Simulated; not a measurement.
# AlInSb2: the cost of one run

Computed with an electronic-structure code (DFT PBEsol, scalar-relativistic, plane waves, PAW, unless a step's input says otherwise).

### Step 1. The starting structure

The structure is tetragonal, space group P-4m2 (No. 115). The conventional cell has a = 4.506 Å, b = 4.506 Å, c = 6.349 Å, α = 90.00°, β = 90.00°, γ = 90.00°. Around Al (site symmetry -4m2) lie 4 Sb at 2.70 Å. In (site symmetry -4m2) has 4 Sb at 2.82 Å as nearest neighbours. Around Sb (site symmetry 2mm) lie 2 Al at 2.70 Å and 2 In at 2.82 Å.

As a file:

```xyz
4
Lattice="4.5062 0.0000 0.0000 0.0000 4.5062 0.0000 0.0000 0.0000 6.3488" Properties=species:S:1:pos:R:3 pbc="T T T"
Al    0.0000    0.0000    0.0000
In    2.2531    2.2531    3.1744
Sb    0.0000    2.2531    1.4816
Sb    2.2531    0.0000    4.8672
```

It goes back to an entry of the Materials Project, which need not be the stable form.

The cell is taken as given, not relaxed at this level.

### Step 2. The reference cell

The reference gives a free energy of -18866.4860 eV, pressure -0.73 GPa, largest force 0.012 eV/Å and gap on the mesh 0.39 eV. It was computed beforehand with the settings of the runs below.

### Step 3. The scan: an energy map of one atom

Atom 1 (Al) is moved by p along (1.000, 0.000, 0.000) and q along (0.000, 1.000, 0.000) (Å), all else fixed; its images in the other cells move with it. Points alike by symmetry are run once.

### Step 4. p = -0.300, q = -0.300

Contents of input.yaml:

```yaml
crystal:
  lattice:
    - [4.50616554, 0.0, 0.0]
    - [0.0, 4.50616554, 0.0]
    - [0.0, 0.0, 6.34882299]
  atoms:
    - { symbol: Al, position: [-0.0665754503, -0.0665754503, 0.0] }
    - { symbol: In, position: [0.5, 0.5, 0.5] }
    - { symbol: Sb, position: [0.0, 0.5, 0.23336537] }
    - { symbol: Sb, position: [0.5, 0.0, 0.76663463] }
basis:
  ecutwfc: 420
kpoints:
  mp_grid: { grid: [8, 8, 6] }
hamiltonian:
  xc: pbesol
scf:
  occupations: { method: gaussian, width: 0.03 }
output:
  forces: true
  stress: true
  eigenvalues: true
```

Launch:

```sh
$ dft run input.yaml --threads 1 --pin off --max-ram 2560MiB --backend cpu --events-out ev --progress --plain --runs-dir out
```

Q: Estimate wall time and peak memory on 1 thread of Intel Xeon Platinum 8488C (Sapphire Rapids), shared host.

About 27 s, with a peak of 0.64 GiB.
